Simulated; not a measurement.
# CuSe: one candidate structure, part 2 of 2

Where does CuSe go from the start given, structure listed in a database for this formula (P6_3/mmc, No. 194)?

DFT r2SCAN, scalar-relativistic, plane waves, PAW. Earlier steps stand in the parts before.

### 4 Relaxing again on a mesh for the new cell

Contents of input.yaml:

```yaml
crystal:
  lattice:
    - [3.9848722367, 0.0, 0.0]
    - [-1.9924361184, 3.4510005879, 0.0]
    - [0.0, 0.0, 17.3596157254]
  atoms:
    - { symbol: Cu, position: [0.6666666667, 0.3333333333, 0.25] }
    - { symbol: Cu, position: [0.3333333333, 0.6666666667, 0.75] }
    - { symbol: Cu, position: [0.6666666667, 0.3333333333, 0.6078901416] }
    - { symbol: Cu, position: [0.3333333333, 0.6666666667, 0.1078901416] }
    - { symbol: Cu, position: [0.3333333333, 0.6666666667, 0.3921098584] }
    - { symbol: Cu, position: [0.6666666667, 0.3333333333, 0.8921098584] }
    - { symbol: Se, position: [0.6666666667, 0.3333333333, 0.75] }
    - { symbol: Se, position: [0.3333333333, 0.6666666667, 0.25] }
    - { symbol: Se, position: [0.0, 0.0, 0.5692323107] }
    - { symbol: Se, position: [0.0, 0.0, 0.0692323107] }
    - { symbol: Se, position: [0.0, 0.0, 0.4307676893] }
    - { symbol: Se, position: [0.0, 0.0, 0.9307676893] }
basis:
  ecutwfc: 500
kpoints:
  mp_grid: { grid: [12, 12, 4] }
hamiltonian:
  xc: r2scan
scf:
  occupations: { method: gaussian, width: 0.1 }
output:
  forces: true
  stress: true
  eigenvalues: true
  write_density: true
  write_potential: true
  elf: true
  volumetric_format: npy
relax:
  adjacent_minimum: "off"
  f_tol: 0.01
  max_steps: 80
  cell: { stress_tol: 0.05 }
```

The run is started by

```console
dft run input.yaml --threads 4 --pin off --max-ram 10240MiB --backend cpu --events-out ev --progress --plain --runs-dir out
```

Standard output:

```text
Warning: RAYON_NUM_THREADS=4 ignored (pool sized by the plan → 4); use --threads N
Engine: dft, x86_64-unknown-linux-gnu
Pseudopotentials: kind: paw
Pseudopotential: Cu, paw, valence charge 19, recommended cutoff 500 eV (meta_gga), Cu.paw
Pseudopotential: Se, paw, valence charge 16, recommended cutoff 500 eV (meta_gga), Se.paw
Functional definition: r2SCAN
  parameter k0 = 0.174
  parameter k1 = 0.065
  parameter a1 = 4.9479
  exchange = r2scan_x(k0 = k0, k1 = k1, a1 = a1)
  correlation = r2scan_c
Crystal: 12 atoms, lattice volume = 238.726 Å³
Basis set: ecut = 500 eV, 6081 PW (Γ), exchange–correlation on 120×120×512 points (64 copies of the dense FFT grid, shifted against one another)
Bands: 126, of which v1, the nominal top of the filled ones, is band 105 counted from 1 (104 counted from 0)
Symmetry: 24 space group operations
Space group: P63/mmc (ITA 194), of the structure as read, at distance tolerance 6.2e-5 Å
k-points: 57 of 576
Non-local potential: Cu, projectors of the file, l = 0: 3, l = 1: 2, l = 2: 3, l = 3: 1
Non-local potential: Se, projectors of the file, l = 0: 2, l = 1: 2, l = 2: 3, l = 3: 1
PAW form: soft (Blöchl's): semilocal exchange-correlation on the pseudo side does not see the compensation charge
PAW frozen core: Cu, regenerated for the run's functional (the file was generated under x = pbe(κ = 0.804, μ = 0.2195149727645171), c = pbe(β = 0.06672455060314922))
PAW frozen core: Se, regenerated for the run's functional (the file was generated under x = pbe(κ = 0.804, μ = 0.2195149727645171), c = pbe(β = 0.06672455060314922))
PAW one-centre angular grid: Cu, 590 points (default); XC on 160 Gauss nodes
PAW one-centre angular grid: Se, 590 points (default); XC on 160 Gauss nodes
Initial density: superposition of atomic densities (neutral atoms: chi_scale 0, normalization atom), corrected by the library's trained network
Initial wavefunctions: pseudopotential atomic-orbital guess
Functional: x = r2scan, c = r2scan; τ floored in thin density (d = 2e-4 eV/Å³)
SCF iter   1: F=—  HF=-72658.518165 eV  |F-HF|=—  |Δ(HF+E_count)|=         —  Δρ=2.70e-2  dr2=1.26e0  dr2_τ=2.16e-2  ethr=1.77e-3  ⟨swp⟩=5.0  Hψ=24177  notcnv=0  defer=174
preconditioner: auto → LDOS  [metal: Δε(μ)=0.018 eV  Ē_g=9.998 eV  σ=0.100 eV  W_gap=0.10  n_scr=80 (ndim 8)  ℏωp=24.3 eV  f_vac=0.109  D(μ)=3.91/eV (n_scr^D=8)  β→1.0]
SCF iter   2: F=—  HF=-72658.620703 eV  |F-HF|=—  |Δ(HF+E_count)|=   1.03e-1  Δρ=2.50e-2  dr2=7.89e-1  dr2_τ=6.98e-3  ethr=5.99e-4  ⟨swp⟩=2.3  Hψ=14408  notcnv=0  defer=840
SCF iter   3: F=—  HF=-72658.371010 eV  |F-HF|=—  |Δ(HF+E_count)|=   2.50e-1  Δρ=3.81e-3  dr2=3.54e-2  dr2_τ=8.84e-4  ethr=3.76e-4  ⟨swp⟩=2.0  Hψ=12258  notcnv=0  defer=840
SCF iter   4: F=—  HF=-72658.366791 eV  |F-HF|=—  |Δ(HF+E_count)|=   4.22e-3  Δρ=1.27e-3  dr2=4.38e-3  dr2_τ=1.07e-4  ethr=1.68e-5  ⟨swp⟩=1.0  Hψ=8272  notcnv=0  defer=833
SCF iter   5: F=—  HF=-72658.366359 eV  |F-HF|=—  |Δ(HF+E_count)|=   4.32e-4  Δρ=4.26e-4  dr2=9.89e-4  dr2_τ=1.36e-5  ethr=2.09e-6  ⟨swp⟩=2.0  Hψ=8997  notcnv=0  defer=833
SCF iter   6: F=—  HF=-72658.366159 eV  |F-HF|=—  |Δ(HF+E_count)|=   2.00e-4  Δρ=1.07e-4  dr2=1.98e-5  dr2_τ=5.15e-7  ethr=4.71e-7  ⟨swp⟩=2.0  Hψ=9114  notcnv=0  defer=833
SCF iter   7: F=—  HF=-72658.366397 eV  |F-HF|=—  |Δ(HF+E_count)|=   2.38e-4  Δρ=2.66e-5  dr2=8.53e-7  dr2_τ=4.71e-8  ethr=9.45e-9  ⟨swp⟩=2.0  Hψ=9810  notcnv=0  defer=833
SCF iter   8: F=—  HF=-72658.366398 eV  |F-HF|=—  |Δ(HF+E_count)|=   4.78e-7  Δρ=1.16e-5  dr2=2.07e-7  dr2_τ=2.17e-9  ethr=4.76e-11  ⟨swp⟩=13.5  Hψ=66300  notcnv=0
SCF iter   9: F=-72658.366398 eV  HF=-72658.366398 eV  |F-HF|=1.10e-8  |Δ(HF+E_count)|=   1.81e-8  Δρ=2.68e-6  dr2=1.43e-8  dr2_τ=2.70e-10  ethr=4.76e-11  ⟨swp⟩=7.1  Hψ=39348  notcnv=0
SCF 1 converged in 9 iterations: F = -72658.366398 eV  dr2 = 1.43e-8
relax step   1: F+E_penalty+E_count = -72658.36639775 eV  Δ(F+E_penalty+E_count) = +0.000e0 eV  max|allowed force component| = 1.122e-2 eV/Å  Δτ_max = 0.0000 Å  P = +0.005 GPa  Ω = 238.726 Å³  (9 SCF iters, dr2 threshold 1.00e-7 eV, accepted)
[... 14 lines left out ...]
relax step   2: F+E_penalty+E_count = -72658.36643789 eV  Δ(F+E_penalty+E_count) = -4.013e-5 eV  max|allowed force component| = 2.167e-3 eV/Å  Δτ_max = 0.0008 Å  P = +0.003 GPa  Ω = 238.702 Å³  energy of the carried Pulay correction = +6.562e-6 eV  (7 SCF iters, dr2 threshold 7.87e-9 eV, accepted)
[... 9 lines left out ...]
relax step   3: F+E_penalty+E_count = -72658.36643160 eV  Δ(F+E_penalty+E_count) = +6.285e-6 eV  max|allowed force component| = 2.170e-3 eV/Å  Δτ_max = 0.0000 Å  P = +0.003 GPa  Ω = 238.702 Å³  stress off target by 4.43e-3 GPa  SCF on the basis re-selected at this cell (its energy is not comparable with the rows above)  (4 SCF iters)
basis re-selected at this cell: Δ(F+E_penalty+E_count) = +6.285e-6 eV, ΔP = -0.000 GPa vs the last step (what re-selecting the basis moved, of the pressure what is left beyond the Pulay correction that the steps carried, after the strain that the cell walked since its last selection, with what the two solves' SCF thresholds leave and, on support functions, any second-order correction that the steps lacked; it is no measure of the basis error at this ecutwfc). This SCF's stress stands 4.43e-3 GPa from its target on what of the cell is left free (relax.cell.stress_tol is 5.00e-2 GPa) and its largest allowed force component is 2.17e-3 eV/Å (relax.f_tol is 1.00e-2 eV/Å): within both
SCF converged after 4 iterations
Free energy (F): -72658.366432 eV
Harris-Foulkes:  -72658.366432 eV  (|F-HF|=7.28e-11)
Internal energy: -72658.345714 eV  (E = F + TS)
E sigma→0 (E₀):  -72658.356073 eV
Entropy (-TS):   -0.020718 eV (-1.726 meV/atom)
Fermi energy:    9.473207 eV
--- Per-component energies (eV) ---
  E_band       = -5339.542060
  E_kinetic    = 2507.463890
  E_local      = -45842.692166  (includes V_loc(G=0)·N_el)
  E_nonlocal   = -1151.322722
  E_hartree    = 21105.483286
  E_xc         = -1083.736835
  E_vxc        = -1369.042550  (∫ρ·V_xc dr)
  E_paw        = -21658.776303  (= ΣΔE_a)
  E_vpaw       = -1778.336350  (= ΣTr[D̂ρ^β])
  E_aug_tail   = -0.000358  (compensation charges beyond the density's cutoff)
  E_vtau       = 83.421067  (kinetic-family band-sum trace: ∫τ·v_τ [+ j·A + Jᵃ·Aᵃ] dr)
  E_ewald      = -26522.369236
  E_core_change = -12.395269  (= ΣΔE_core)
  E_smearing   = -0.020718  (= −TS)
  E_closure    = 0.000000  (closes the sum)
  Σ components = -72658.366432   (vs F -72658.366432, Δ=0.00e0)
--- Forces (eV/Å), atoms counted from 1 ---
  atom   1  Cu     0.00000000     0.00000000     0.00000000
  atom   2  Cu    -0.00000000    -0.00000000    -0.00000000
  atom   3  Cu     0.00000000    -0.00000000     0.00047781
  atom   4  Cu     0.00000000     0.00000000     0.00047781
  atom   5  Cu     0.00000000     0.00000000    -0.00047781
  atom   6  Cu    -0.00000000    -0.00000000    -0.00047781
  atom   7  Se    -0.00000000     0.00000000     0.00000000
  atom   8  Se     0.00000000    -0.00000000    -0.00000000
  atom   9  Se    -0.00000000     0.00000000     0.00217032
  atom  10  Se    -0.00000000    -0.00000000     0.00217032
  atom  11  Se    -0.00000000    -0.00000000    -0.00217032
  atom  12  Se    -0.00000000     0.00000000    -0.00217032
  max |Σ_I F_I| component: 1.39e-17 eV/Å
--- Stress (GPa, compression-positive) ---
        0.004435      -0.000000      -0.000000
        0.000000       0.004435       0.000000
       -0.000000       0.000000      -0.000354
  P = ⅓ Tr σ = 0.0028 GPa (0.028 kbar)
--- Band table (eV; the first three rows and the last of 57) ---
  k-point 0: bands = ["-106.3862", "-106.3862", "-106.3862", "-106.3862", "-106.3655", "-106.3655", "-62.2792", "-62.2792", "-62.2792", "-62.2792", "-62.2458", "-62.2458", "-62.2458", "-62.2458", "-62.2458", "-62.2458", "-62.2458", "-62.2458", "-62.1993", "-62.1993", "-62.1993", "-62.1993", "-62.0750", "-62.0750", "-39.7784", "-39.7784", "-39.7033", "-39.7033", "-39.6916", "-39.6916", "-39.6916", "-39.6916", "-39.6687", "-39.6687", "-39.6687", "-39.6687", "-39.5219", "-39.5219", "-39.5219", "-39.5219", "-39.5197", "-39.5197", "-39.5197", "-39.5197", "-39.1302", "-39.1302", "-39.1211", "-39.1211", "-39.1211", "-39.1211", "-39.1167", "-39.1167", "-39.1167", "-39.1167", "-6.1106", "-6.0678", "-4.9997", "-4.8428", "-3.7437", "-3.5852", "3.1501", "3.7189", "4.5630", "5.0108", "5.0108", "5.0110", "5.0110", "5.1607", "5.1973", "5.1973", "5.2000", "5.2000", "5.7727", "5.7727", "5.7794", "5.7794", "7.0948", "7.0948", "7.1228", "7.1228", "7.1517", "7.1804", "7.2009", "7.2009", "7.2060", "7.2300", "7.2300", "7.3007", "7.3007", "7.3086", "7.3086", "7.3460", "7.8710", "8.8544", "9.0694", "9.0694", "9.1193", "9.1193", "9.8720", "9.8720", "10.0023", "10.1670", "10.1670", "10.2559", "10.2559", "10.5227", "10.5227", "11.7060", "11.7842", "11.8645", "12.3785", "12.8673", "13.5055", "14.2038", "15.4831", "15.8633", "15.8633", "16.0969", "16.0969", "16.2531", "16.2531", "16.5424", "16.5424", "16.5585", "16.5585", "16.7806"]
[... 3 lines left out ...]
--- Relaxed structure (2 steps of the walk, 2 accepted, 1 SCFs on fresh bases) ---
  F+E_penalty+E_count = -72658.36643160 eV   max|allowed force component| = 2.170e-3 eV/Å   (the final SCF, on the basis selected at the relaxed cell)
  cell:  # Å, volume = 238.7017 Å³
    - [3.9854137326068377, 2.8871389362700455e-11, 1.288695979028349e-36]
    - [-1.9927068663284222, 3.4514695370144475, 4.71695466063064e-37]
    - [0.0, 5.614048745737762e-36, 17.353139267587057]
  atoms:
    - { symbol: Cu, position: [0.6666666666666667, 0.33333333333333326, 0.25] }
    - { symbol: Cu, position: [0.33333333333333337, 0.6666666666666666, 0.75] }
    - { symbol: Cu, position: [0.6666666666666667, 0.33333333333333326, 0.6078758033357071] }
    - { symbol: Cu, position: [0.33333333333333337, 0.6666666666666666, 0.10787580333570722] }
    - { symbol: Cu, position: [0.33333333333333337, 0.6666666666666666, 0.3921241966642927] }
    - { symbol: Cu, position: [0.6666666666666667, 0.33333333333333326, 0.8921241966642928] }
    - { symbol: Se, position: [0.6666666666666667, 0.33333333333333326, 0.75] }
    - { symbol: Se, position: [0.33333333333333337, 0.6666666666666666, 0.25] }
    - { symbol: Se, position: [-6.631080164559411e-34, -1.4013976409010722e-33, 0.5692810347933072] }
    - { symbol: Se, position: [4.012483508535965e-34, 1.5006116331798373e-33, 0.06928103479330713] }
    - { symbol: Se, position: [5.846033698105474e-34, 1.3517906447634414e-33, 0.4307189652066928] }
    - { symbol: Se, position: [3.978613839544841e-34, -9.549346756653604e-34, 0.9307189652066926] }
```

Run time: 90 s. Hardware: 4 threads of Intel Xeon 6975P-C (Granite Rapids), shared host; peak memory 2.5 GiB.

Step by step:

```
step  energy from step 1 (eV/cell)  largest force component (eV/Å)  pressure (GPa)  volume (Å³)
   1                        0.0000                          0.0112            0.00       238.73
   2                        0.0000                          0.0022            0.00       238.70
   3                        0.0000                          0.0022            0.00       238.70
```

Step 1 is the start. Step 3 repeats the geometry before it on a plane-wave basis chosen anew for that cell, so its energy need not be comparable with the rows above.

|  | before | after | change |
| --- | --- | --- | --- |
| a (Å) | 3.985 | 3.985 | 0.0 % |
| b (Å) | 3.985 | 3.985 | 0.0 % |
| c (Å) | 17.360 | 17.353 | 0.0 % |
| volume (Å³/atom) | 19.89 | 19.89 | 0.0 % |
| shortest distance (Å) | 2.301 | 2.301 | 0.0 % |
| space group (0.01 Å) | P6_3/mmc | P6_3/mmc | same |

Forces and stress were held to the start's 24 operations: a distortion of lower symmetry was not tested.

Density in a lattice plane of the grid's cell (edges 3.99 and 17.35 Å, at 0.333 of the third edge), which holds Cu and Se.

Ten even steps from ' ' (0.00 e/Å³) to '@' (55.56 e/Å³):
```
            
        %%  
            
            
        **  
            
            
        %%  
            
            
            
            
            
            
        @@  
            
            
            
            
            
```
Columns run along the first of these edges and rows up along the second, over one cell in 6 and 20 even steps from the bottom left corner. Atoms in the plane (fractional): Cu at (0.67, 0.25), Cu at (0.67, 0.61), Cu at (0.67, 0.89), Se at (0.67, 0.75).

ELF in the same plane.

Ten even steps from '0' (0.01) to '9' (0.88):
```
676111
474292
101111
313787
515818
313787
101121
474292
676111
121000
676101
444101
111000
343121
575292
343121
111000
444101
676101
111000
```
Columns run along the first of these edges and rows up along the second, over one cell in 6 and 20 even steps from the bottom left corner. Atoms in the plane (fractional): Cu at (0.67, 0.25), Cu at (0.67, 0.61), Cu at (0.67, 0.89), Se at (0.67, 0.75).

Both are smooth fields of the valence electrons: close to the nuclei they are not physical.

The highest ELF values outside the cores: 0.84 on the Se–Cu line, 0.9 Å from Se; 0.83 beside Se, off the lines to its neighbours, 0.8 Å from Se; 0.80 in the shell around Se, 0.8 Å from Se.

### 5 Results

This closing draws on all 2 parts. Changes of volume or cell count from the first structure of part 1.

Formation energies count from the elements, computed with the same settings in runs not shown here.

| quantity | value |
| --- | --- |
| cell | a = 3.985 Å, b = 3.985 Å, c = 17.353 Å, α = 90.00°, β = 90.00°, γ = 120.00° |
| space group | P6_3/mmc (No. 194) |
| volume | 19.89 Å³/atom |
| gap on the mesh | none (metal) |
| formation energy from the elements | -0.181 eV/atom |

The space group stayed P6_3/mmc, and from the first guess the volume went from 20.40 to 19.89 Å³/atom. With -0.18 eV/atom it lies under the elements, which doesn't yet make it stable against other compounds of them.
